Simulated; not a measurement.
**GaGeH2 (quartet): PBE, r2SCAN, PBE0, B3LYP, wB97M-V, B2PLYP over vertical spin and charge gaps, cc-pVDZ**

Aim: run GaGeH2 (quartet) with these functionals over vertical spin and charge gaps, and hold them against the top wave-function level at the same points.

The runs use an electronic-structure code, Gaussian basis; cc-pVDZ, all electrons in the functionals, frozen cores in the correlation of double hybrids and RPA.

To be run: PBE, r2SCAN, PBE0, B3LYP, wB97M-V, B2PLYP, at charge 0, quartet; charge 0, doublet; charge 0, sextet; charge 1, triplet; charge 1, quintet.

10 further runs of the same task are left out: 5 for a known fault of the program, 5 set aside as unsound or not needed.

## Step 1: The geometry

The geometry is a PBE0/def2-TZVP stationary point (not a proven minimum). No spin-orbit coupling is included. The filled d shell of Ge, Ga may be among the frozen orbitals whatever the setting's name suggests; the logs give the count.

4 atoms, charge 0, spin multiplicity 4.

Atoms are counted from 1 here; the program's logs count them from 0.

Bond lengths: Ge1–Ga2 2.382 Å, Ge1–H3 1.543 Å, Ge1–H4 1.543 Å. Angles: Ga2–Ge1–H3 123.9°, Ga2–Ge1–H4 123.9°, H3–Ge1–H4 112.3°.

Geometry (Å):

```xyz
4

Ge    0.0000    0.0000    1.1382
Ga    0.0000    0.0000   -1.2436
H     0.0000    1.2807    1.9980
H     0.0000   -1.2807    1.9980
```

No dispersion term is added; wB97M-V holds VV10 nonlocal correlation. B3LYP takes the VWN-RPA correlation.

The geometry shown and the zero of energy belong to the point charge 0, quartet. The yardstick, RCCSDTQ, and other wave-function levels (R restricted, U unrestricted, valence and pair active spaces) come from earlier runs.

## Step 2: PBE, charge 0, quartet

Contents of in.yaml:

```yaml
crystal:
  periodic: [false, false, false]
  atoms:
    - {symbol: Ge, position_ang: [0.000000, 0.000000, 1.138203]}
    - {symbol: Ga, position_ang: [0.000000, 0.000000, -1.243589]}
    - {symbol: H, position_ang: [0.000000, 1.280702, 1.997986]}
    - {symbol: H, position_ang: [0.000000, -1.280701, 1.997986]}
basis:
  gaussian: {orbitals: cc-pVDZ}
magnetization: {spin_polarized: true, initial_magnetization: 3}
hamiltonian: {xc: {name: PBE}}
output: {orbitals: {seedname: orbitals}}
```

Started as:

```
dft run in.yaml --threads 1 --pin off --events-out ev --progress --plain --max-ram 2816MiB --backend cpu
```

The program printed, cut to the lines that bear on the results:

```text
Functional definition: PBE
  name "PBE"
  cite "Perdew, Burke & Ernzerhof, Phys. Rev. Lett. 77, 3865 (1996) doi:10.1103/PhysRevLett.77.3865"
  parent pbe
[...]
737 factors; integrals over basis functions are off by at most 1.2e-3 eV
[...]
mean field -108907.43133289 eV, -4002.2742813755 hartree, gradient 3.0e-5 eV, S^2 3.752230; 3 other end points of the search recorded, 0 dependent functions left out
reference -108907.43136899 eV, -4002.2742827022 hartree; 34, 31 occupied and 30, 33 virtual orbitals, 737 factors
Total energy: -108907.43136899 eV, -4002.2742827022 hartree
```

Run time: 3.3 s. Hardware: 1 thread of AMD EPYC 7R13, shared host.

From the report: ⟨S²⟩ of the determinant 3.752 (pure quartet: 3.75).

## Step 3: PBE, charge 0, doublet

in.yaml, as its differences from that of step 2:

```diff
@@ -9,3 +9,3 @@
   gaussian: {orbitals: cc-pVDZ}
-magnetization: {spin_polarized: true, initial_magnetization: 3}
+magnetization: {spin_polarized: true, initial_magnetization: 1}
 hamiltonian: {xc: {name: PBE}}
```

Same command.

The program printed, cut to the lines that bear on the results:

```text
Functional definition: PBE
  name "PBE"
  cite "Perdew, Burke & Ernzerhof, Phys. Rev. Lett. 77, 3865 (1996) doi:10.1103/PhysRevLett.77.3865"
  parent pbe
[...]
737 factors; integrals over basis functions are off by at most 1.2e-3 eV
[...]
mean field -108909.17282806 eV, -4002.3382801423 hartree, gradient 2.2e-5 eV, S^2 0.752979; 7 other end points of the search recorded, 0 dependent functions left out
reference -108909.17286052 eV, -4002.3382813352 hartree; 33, 32 occupied and 31, 32 virtual orbitals, 737 factors
Total energy: -108909.17286052 eV, -4002.3382813352 hartree
```

It took 5.5 s on 1 thread of AMD EPYC 7R13, shared host.

From the report: ⟨S²⟩ of the determinant 0.753 (pure doublet: 0.75).

From charge 0, quartet: -168.0 kJ/mol.

## Step 4: PBE, charge 0, sextet

in.yaml, as its differences from that of step 3:

```diff
@@ -9,3 +9,3 @@
   gaussian: {orbitals: cc-pVDZ}
-magnetization: {spin_polarized: true, initial_magnetization: 1}
+magnetization: {spin_polarized: true, initial_magnetization: 5}
 hamiltonian: {xc: {name: PBE}}
```

The command is unchanged.

The program printed, cut to the lines that bear on the results:

```text
Functional definition: PBE
  name "PBE"
  cite "Perdew, Burke & Ernzerhof, Phys. Rev. Lett. 77, 3865 (1996) doi:10.1103/PhysRevLett.77.3865"
  parent pbe
[...]
737 factors; integrals over basis functions are off by at most 1.2e-3 eV
[...]
mean field -108901.11675934 eV, -4002.0422250774 hartree, gradient 3.3e-6 eV, S^2 8.752561; 10 other end points of the search recorded, 0 dependent functions left out
reference -108901.11679440 eV, -4002.0422263662 hartree; 35, 30 occupied and 29, 34 virtual orbitals, 737 factors
Total energy: -108901.11679440 eV, -4002.0422263662 hartree
```

Run time: 9 s. Hardware: 1 thread of AMD EPYC 7R13, shared host.

From the report: ⟨S²⟩ of the determinant 8.753 (pure sextet: 8.75).

From charge 0, quartet: +609.3 kJ/mol.

## Step 5: PBE, charge 1, triplet

in.yaml, as its differences from that of step 4:

```diff
@@ -9,3 +9,4 @@
   gaussian: {orbitals: cc-pVDZ}
-magnetization: {spin_polarized: true, initial_magnetization: 5}
+total_charge: 1
+magnetization: {spin_polarized: true, initial_magnetization: 2}
 hamiltonian: {xc: {name: PBE}}
```

Same command.

The program printed, cut to the lines that bear on the results:

```text
Functional definition: PBE
  name "PBE"
  cite "Perdew, Burke & Ernzerhof, Phys. Rev. Lett. 77, 3865 (1996) doi:10.1103/PhysRevLett.77.3865"
  parent pbe
[...]
737 factors; integrals over basis functions are off by at most 1.2e-3 eV
[...]
mean field -108901.33527646 eV, -4002.0502554336 hartree, gradient 5.0e-5 eV, S^2 2.002784; 3 other end points of the search recorded, 0 dependent functions left out
reference -108901.33531347 eV, -4002.0502567938 hartree; 33, 31 occupied and 31, 33 virtual orbitals, 737 factors
Total energy: -108901.33531347 eV, -4002.0502567938 hartree
```

Wall time 3.4 s (1 thread of AMD EPYC 7R13, shared host).

From the report: ⟨S²⟩ of the determinant 2.003 (pure triplet: 2.00).

From charge 0, quartet: +588.2 kJ/mol.

## Step 6: PBE, charge 1, quintet

in.yaml, as its differences from that of step 5:

```diff
@@ -10,3 +10,3 @@
 total_charge: 1
-magnetization: {spin_polarized: true, initial_magnetization: 2}
+magnetization: {spin_polarized: true, initial_magnetization: 4}
 hamiltonian: {xc: {name: PBE}}
```

The command is unchanged.

The program printed, cut to the lines that bear on the results:

```text
Functional definition: PBE
  name "PBE"
  cite "Perdew, Burke & Ernzerhof, Phys. Rev. Lett. 77, 3865 (1996) doi:10.1103/PhysRevLett.77.3865"
  parent pbe
[...]
737 factors; integrals over basis functions are off by at most 1.2e-3 eV
[...]
mean field -108895.70396528 eV, -4001.8433085650 hartree, gradient 1.2e-6 eV, S^2 6.005519; 17 other end points of the search recorded, 0 dependent functions left out
reference -108895.70400414 eV, -4001.8433099927 hartree; 34, 30 occupied and 30, 34 virtual orbitals, 737 factors
Total energy: -108895.70400414 eV, -4001.8433099927 hartree
```

Run time: 16 s. Hardware: 1 thread of AMD EPYC 7R13, shared host.

From the report: ⟨S²⟩ of the determinant 6.006 (pure quintet: 6.00).

From charge 0, quartet: +1131.5 kJ/mol.

## Step 7: r2SCAN, charge 0, quartet

in.yaml, as its differences from that of step 6:

```diff
@@ -9,5 +9,3 @@
   gaussian: {orbitals: cc-pVDZ}
-total_charge: 1
-magnetization: {spin_polarized: true, initial_magnetization: 4}
-hamiltonian: {xc: {name: PBE}}
-output: {orbitals: {seedname: orbitals}}
+magnetization: {spin_polarized: true, initial_magnetization: 3}
+hamiltonian: {xc: {name: r2SCAN}}
```

The command is unchanged.

The program printed, cut to the lines that bear on the results:

```text
Functional definition: r2SCAN
  name "r2SCAN"
  cite "Furness, Kaplan, Ning, Perdew & Sun, J. Phys. Chem. Lett. 11, 8208 (2020) doi:10.1021/acs.jpclett.0c02405"
  cite "Furness, Kaplan, Ning, Perdew & Sun, J. Phys. Chem. Lett. 11, 9248 (2020) doi:10.1021/acs.jpclett.0c03077"
  parent r2scan
[...]
737 factors; integrals over basis functions are off by at most 1.2e-3 eV
[...]
mean field -108923.43659779 eV, -4002.8624640118 hartree, gradient 3.8e-5 eV, S^2 3.757114; 5 other end points of the search recorded, 0 dependent functions left out
reference -108923.43661056 eV, -4002.8624644809 hartree; 34, 31 occupied and 30, 33 virtual orbitals, 737 factors
Total energy: -108923.43661056 eV, -4002.8624644809 hartree
```

Wall time 8 s (1 thread of AMD EPYC 7R13, shared host).

From the report: ⟨S²⟩ of the determinant 3.757 (pure quartet: 3.75).

## Step 8: r2SCAN, charge 0, doublet

in.yaml, as its differences from that of step 7:

```diff
@@ -9,3 +9,4 @@
   gaussian: {orbitals: cc-pVDZ}
-magnetization: {spin_polarized: true, initial_magnetization: 3}
+magnetization: {spin_polarized: true, initial_magnetization: 1}
 hamiltonian: {xc: {name: r2SCAN}}
+output: {forces: true}
```

The command is unchanged.

The program printed:

```text
Functional definition: r2SCAN
  name "r2SCAN"
  cite "Furness, Kaplan, Ning, Perdew & Sun, J. Phys. Chem. Lett. 11, 8208 (2020) doi:10.1021/acs.jpclett.0c02405"
  cite "Furness, Kaplan, Ning, Perdew & Sun, J. Phys. Chem. Lett. 11, 9248 (2020) doi:10.1021/acs.jpclett.0c03077"
  parent r2scan
  parameter k0 = 0.174
  parameter k1 = 0.065
  parameter a1 = 4.9479
  exchange = r2scan_x(k0 = k0, k1 = k1, a1 = a1)
  correlation = r2scan_c
737 factors; integrals over basis functions are off by at most 1.2e-3 eV
mean field evaluation 1: about -108924.4425 eV, gradient 7.9e0 eV
mean field evaluation 2: about -108924.1655 eV, gradient 8.8e0 eV
mean field evaluation 4: about -108924.9954 eV, gradient 2.7e-1 eV
mean field evaluation 8: about -108924.9951 eV, gradient 3.1e-2 eV
mean field evaluation 16: about -108924.9951 eV, gradient 2.7e-5 eV
mean field evaluation 32: about -108924.8355 eV, gradient 1.3e0 eV
mean field -108924.99510833 eV, -4002.9197382176 hartree, gradient 2.7e-5 eV, S^2 0.756721; 5 other end points of the search recorded, 0 dependent functions left out
the calculation of the forces begins
reference -108924.99512043 eV, -4002.9197386623 hartree; 33, 32 occupied and 31, 32 virtual orbitals, 737 factors
Total energy: -108924.99512043 eV, -4002.9197386623 hartree
Atom 0 at     0.000000     0.000000     1.138203 Å, force    -0.000000    -0.000000     0.681399 eV/Å
Atom 1 at     0.000000     0.000000    -1.243589 Å, force    -0.000000     0.000000    -1.382029 eV/Å
Atom 2 at     0.000000     1.280702     1.997986 Å, force     0.000000    -0.023430     0.350315 eV/Å
Atom 3 at     0.000000    -1.280701     1.997986 Å, force     0.000000     0.023430     0.350315 eV/Å
Dipole moment:     0.000000     0.000000    -0.011495 e Å
```

Run time: 10 s. Hardware: 1 thread of AMD EPYC 7R13, shared host.

From the report: ⟨S²⟩ of the determinant 0.757 (pure doublet: 0.75).

From charge 0, quartet: -150.4 kJ/mol.

## Step 9: r2SCAN, charge 0, sextet

in.yaml, as its differences from that of step 8:

```diff
@@ -9,3 +9,3 @@
   gaussian: {orbitals: cc-pVDZ}
-magnetization: {spin_polarized: true, initial_magnetization: 1}
+magnetization: {spin_polarized: true, initial_magnetization: 5}
 hamiltonian: {xc: {name: r2SCAN}}
```

The command is unchanged.

The program printed:

```text
Functional definition: r2SCAN
  name "r2SCAN"
  cite "Furness, Kaplan, Ning, Perdew & Sun, J. Phys. Chem. Lett. 11, 8208 (2020) doi:10.1021/acs.jpclett.0c02405"
  cite "Furness, Kaplan, Ning, Perdew & Sun, J. Phys. Chem. Lett. 11, 9248 (2020) doi:10.1021/acs.jpclett.0c03077"
  parent r2scan
  parameter k0 = 0.174
  parameter k1 = 0.065
  parameter a1 = 4.9479
  exchange = r2scan_x(k0 = k0, k1 = k1, a1 = a1)
  correlation = r2scan_c
737 factors; integrals over basis functions are off by at most 1.2e-3 eV
mean field evaluation 1: about -108915.6907 eV, gradient 8.5e0 eV
mean field evaluation 2: about -108904.4818 eV, gradient 2.9e1 eV
mean field evaluation 4: about -108916.9604 eV, gradient 6.5e0 eV
mean field evaluation 8: about -108917.4680 eV, gradient 1.7e-1 eV
mean field evaluation 16: about -108917.4685 eV, gradient 6.4e-5 eV
mean field evaluation 32: about -108916.5767 eV, gradient 2.3e-2 eV
mean field evaluation 64: about -108917.4292 eV, gradient 1.7e0 eV
mean field -108917.46846907 eV, -4002.6431393266 hartree, gradient 8.4e-6 eV, S^2 8.756389; 10 other end points of the search recorded, 0 dependent functions left out
the calculation of the forces begins
reference -108917.46848162 eV, -4002.6431397878 hartree; 35, 30 occupied and 29, 34 virtual orbitals, 737 factors
Total energy: -108917.46848162 eV, -4002.6431397878 hartree
Atom 0 at     0.000000     0.000000     1.138203 Å, force    -0.000000    -0.000000     3.022620 eV/Å
Atom 1 at     0.000000     0.000000    -1.243589 Å, force    -0.000000     0.000000    -2.570946 eV/Å
Atom 2 at     0.000000     1.280702     1.997986 Å, force     0.000000     0.473888    -0.225837 eV/Å
Atom 3 at     0.000000    -1.280701     1.997986 Å, force     0.000000    -0.473888    -0.225837 eV/Å
Dipole moment:     0.000000     0.000000     0.481540 e Å
```

Run time: 19 s. Hardware: 1 thread of AMD EPYC 7R13, shared host.

From the report: ⟨S²⟩ of the determinant 8.756 (pure sextet: 8.75).

From charge 0, quartet: +575.8 kJ/mol.

## Step 10: r2SCAN, charge 1, triplet

in.yaml, as its differences from that of step 9:

```diff
@@ -9,4 +9,4 @@
   gaussian: {orbitals: cc-pVDZ}
-magnetization: {spin_polarized: true, initial_magnetization: 5}
+total_charge: 1
+magnetization: {spin_polarized: true, initial_magnetization: 2}
 hamiltonian: {xc: {name: r2SCAN}}
-output: {forces: true}
```

Same command.

The program printed, cut to the lines that bear on the results:

```text
Functional definition: r2SCAN
  name "r2SCAN"
  cite "Furness, Kaplan, Ning, Perdew & Sun, J. Phys. Chem. Lett. 11, 8208 (2020) doi:10.1021/acs.jpclett.0c02405"
  cite "Furness, Kaplan, Ning, Perdew & Sun, J. Phys. Chem. Lett. 11, 9248 (2020) doi:10.1021/acs.jpclett.0c03077"
  parent r2scan
[...]
737 factors; integrals over basis functions are off by at most 1.2e-3 eV
[...]
mean field -108917.16281152 eV, -4002.6319066190 hartree, gradient 1.8e-5 eV, S^2 2.009506; 0 other end points of the search recorded, 0 dependent functions left out
reference -108917.16282487 eV, -4002.6319071094 hartree; 33, 31 occupied and 31, 33 virtual orbitals, 737 factors
Total energy: -108917.16282487 eV, -4002.6319071094 hartree
```

Run time: 4.5 s. Hardware: 1 thread of AMD EPYC 7R13, shared host.

From the report: ⟨S²⟩ of the determinant 2.010 (pure triplet: 2.00).

From charge 0, quartet: +605.3 kJ/mol.

## Step 11: r2SCAN, charge 1, quintet

in.yaml, as its differences from that of step 10:

```diff
@@ -10,3 +10,4 @@
 total_charge: 1
-magnetization: {spin_polarized: true, initial_magnetization: 2}
+magnetization: {spin_polarized: true, initial_magnetization: 4}
 hamiltonian: {xc: {name: r2SCAN}}
+output: {forces: true}
```

The command is unchanged.

The program printed:

```text
Functional definition: r2SCAN
  name "r2SCAN"
  cite "Furness, Kaplan, Ning, Perdew & Sun, J. Phys. Chem. Lett. 11, 8208 (2020) doi:10.1021/acs.jpclett.0c02405"
  cite "Furness, Kaplan, Ning, Perdew & Sun, J. Phys. Chem. Lett. 11, 9248 (2020) doi:10.1021/acs.jpclett.0c03077"
  parent r2scan
  parameter k0 = 0.174
  parameter k1 = 0.065
  parameter a1 = 4.9479
  exchange = r2scan_x(k0 = k0, k1 = k1, a1 = a1)
  correlation = r2scan_c
737 factors; integrals over basis functions are off by at most 1.2e-3 eV
mean field evaluation 1: about -108909.2044 eV, gradient 1.4e1 eV
mean field evaluation 2: about -108896.2132 eV, gradient 3.5e1 eV
mean field evaluation 4: about -108909.8922 eV, gradient 1.2e1 eV
mean field evaluation 8: about -108911.6158 eV, gradient 5.3e-2 eV
mean field evaluation 16: about -108911.6147 eV, gradient 1.1e-4 eV
mean field evaluation 32: about -108911.6466 eV, gradient 2.1e-6 eV
mean field evaluation 64: about -108911.6470 eV, gradient 1.4e-1 eV
mean field evaluation 96: about -108910.4193 eV, gradient 2.7e0 eV
mean field -108911.64869984 eV, -4002.4292667521 hartree, gradient 1.3e-6 eV, S^2 6.019029; 12 other end points of the search recorded, 0 dependent functions left out
the calculation of the forces begins
reference -108911.64871356 eV, -4002.4292672563 hartree; 34, 30 occupied and 30, 34 virtual orbitals, 737 factors
WARN: the results are in doubt because the forces break the atoms' symmetry
Total energy: -108911.64871356 eV, -4002.4292672563 hartree
Atom 0 at     0.000000     0.000000     1.138203 Å, force    -0.000000    -1.512784    -4.174733 eV/Å
Atom 1 at     0.000000     0.000000    -1.243589 Å, force     0.000000     0.261597    -0.250433 eV/Å
Atom 2 at     0.000000     1.280702     1.997986 Å, force     0.000000     1.708522     2.389314 eV/Å
Atom 3 at     0.000000    -1.280701     1.997986 Å, force    -0.000000    -0.457335     2.035852 eV/Å
Dipole moment:     0.000000     0.067282     0.553984 e Å
In doubt: the forces break the atoms' symmetry
```

It took 35 s on 1 thread of AMD EPYC 7R13, shared host.

From the report: ⟨S²⟩ of the determinant 6.019 (pure quintet: 6.00). The program marks this result as in doubt; its last lines say why.

From charge 0, quartet: +1137.4 kJ/mol.

## Step 12: PBE0, charge 0, quartet

in.yaml, as its differences from that of step 11:

```diff
@@ -9,5 +9,4 @@
   gaussian: {orbitals: cc-pVDZ}
-total_charge: 1
-magnetization: {spin_polarized: true, initial_magnetization: 4}
-hamiltonian: {xc: {name: r2SCAN}}
-output: {forces: true}
+magnetization: {spin_polarized: true, initial_magnetization: 3}
+hamiltonian: {xc: {name: PBE0}}
+output: {orbitals: {seedname: orbitals}}
```

Launched as before.

The program printed, cut to the lines that bear on the results:

```text
Functional definition: PBE0
  name "PBE0"
  cite "Adamo & Barone, J. Chem. Phys. 110, 6158 (1999) doi:10.1063/1.478522"
  cite "Perdew, Burke & Ernzerhof, Phys. Rev. Lett. 77, 3865 (1996) doi:10.1103/PhysRevLett.77.3865"
  parent pbe
[...]
737 factors; integrals over basis functions are off by at most 1.2e-3 eV
[...]
mean field -108910.06518033 eV, -4002.3710734835 hartree, gradient 8.3e-6 eV, S^2 3.754349; 1 other end points of the search recorded, 0 dependent functions left out
reference -108910.06520735 eV, -4002.3710744764 hartree; 34, 31 occupied and 30, 33 virtual orbitals, 737 factors
Total energy: -108910.06520735 eV, -4002.3710744764 hartree
```

Run time: 3.3 s. Hardware: 1 thread of AMD EPYC 7R13, shared host.

From the report: ⟨S²⟩ of the determinant 3.754 (pure quartet: 3.75).

## Step 13: PBE0, charge 0, doublet

in.yaml, as its differences from that of step 12:

```diff
@@ -9,4 +9,4 @@
   gaussian: {orbitals: cc-pVDZ}
-magnetization: {spin_polarized: true, initial_magnetization: 3}
+magnetization: {spin_polarized: true, initial_magnetization: 1}
 hamiltonian: {xc: {name: PBE0}}
-output: {orbitals: {seedname: orbitals}}
+output: {forces: true, orbitals: {seedname: orbitals}}
```

Launched as before.

The program printed:

```text
Functional definition: PBE0
  name "PBE0"
  cite "Adamo & Barone, J. Chem. Phys. 110, 6158 (1999) doi:10.1063/1.478522"
  cite "Perdew, Burke & Ernzerhof, Phys. Rev. Lett. 77, 3865 (1996) doi:10.1103/PhysRevLett.77.3865"
  parent pbe
  parameter a = 0.25
  parameter kappa = 0.804
  parameter beta = 0.06672455060314922
  exchange = (1 - a)*pbe_x(kappa = kappa, mu = beta*pi^2/3) + a*exact_x
  correlation = pbe_c(beta = beta)
737 factors; integrals over basis functions are off by at most 1.2e-3 eV
mean field evaluation 1: about -108911.2836 eV, gradient 6.5e0 eV
mean field evaluation 2: about -108911.3949 eV, gradient 5.5e0 eV
mean field evaluation 4: about -108911.7082 eV, gradient 1.7e-1 eV
mean field evaluation 8: about -108911.7188 eV, gradient 8.3e-3 eV
mean field evaluation 16: about -108911.7188 eV, gradient 3.5e-5 eV
mean field -108911.71876255 eV, -4002.4318415094 hartree, gradient 3.5e-5 eV, S^2 0.754376; 3 other end points of the search recorded, 0 dependent functions left out
the calculation of the forces begins
reference -108911.71878683 eV, -4002.4318424016 hartree; 33, 32 occupied and 31, 32 virtual orbitals, 737 factors
Total energy: -108911.71878683 eV, -4002.4318424016 hartree
Atom 0 at     0.000000     0.000000     1.138203 Å, force     0.000000     0.000000     0.787690 eV/Å
Atom 1 at     0.000000     0.000000    -1.243589 Å, force    -0.000000     0.000000    -1.490295 eV/Å
Atom 2 at     0.000000     1.280702     1.997986 Å, force    -0.000000     0.012718     0.351303 eV/Å
Atom 3 at     0.000000    -1.280701     1.997986 Å, force     0.000000    -0.012718     0.351303 eV/Å
Dipole moment:     0.000000     0.000000    -0.028860 e Å
```

It took 4.1 s on 1 thread of AMD EPYC 7R13, shared host.

From the report: ⟨S²⟩ of the determinant 0.754 (pure doublet: 0.75).

From charge 0, quartet: -159.5 kJ/mol.

Orbitals, density, ELF and potential are computed afterwards from the orbital file.

Frontier orbitals at PBE0/cc-pVDZ (alpha spin), with the share of their density that lies nearest to each atom:

```
orbital  energy (eV)                                    lies on
 HOMO-1        -6.01  Ga2 60 %; Ge1 23 %; H3, H4 about 8 % each
   HOMO        -5.69  Ge1 57 %; Ga2 25 %; H3, H4 about 9 % each
   LUMO        -2.10                                   Ga2 84 %
```

ELF in a plane through or near 4 of the atoms.

Values, 10 rows by 14 columns:
```
0.00 0.00 0.00 0.00 0.00 0.00 0.00 0.00 0.00 0.00 0.00 0.00 0.00 0.00
0.00 0.00 0.00 0.00 0.00 0.00 0.00 0.02 0.17 0.11 0.00 0.00 0.00 0.00
0.00 0.03 0.25 0.20 0.02 0.00 0.02 0.43 0.97 0.95 0.35 0.00 0.00 0.00
0.05 0.82 0.96 0.56 0.17 0.11 0.27 0.77 1.00 1.00 0.78 0.03 0.00 0.00
0.37 0.98 0.78 0.21 0.21 0.30 0.46 0.21 0.61 0.91 0.31 0.02 0.00 0.00
0.51 0.99 0.67 0.57 0.59 0.24 0.24 0.50 0.22 0.43 0.10 0.01 0.00 0.00
0.22 0.96 0.88 0.30 0.18 0.26 0.49 0.37 0.96 0.99 0.57 0.02 0.00 0.00
0.01 0.32 0.82 0.61 0.09 0.02 0.07 0.73 1.00 1.00 0.71 0.01 0.00 0.00
0.00 0.00 0.01 0.01 0.00 0.00 0.01 0.10 0.62 0.51 0.04 0.00 0.00 0.00
0.00 0.00 0.00 0.00 0.00 0.00 0.00 0.00 0.00 0.00 0.00 0.00 0.00 0.00
```
The map spans 9.6 Å across and 7.8 Å up, centred on the molecule. Atoms in the plane (x, y in Å): Ge1 (0.2, 0.0), Ga2 (-2.2, 0.0), H3 (1.0, 1.3), H4 (1.0, -1.3).

On the surface of density 0.002 e/bohr³ the electrostatic potential runs from -0.51 to 1.86 V.

The spin density lies nearest to Ge1 56 %; Ga2 24 %; H3, H4 about 10 % each.

(Continued in part 2 of 3.)
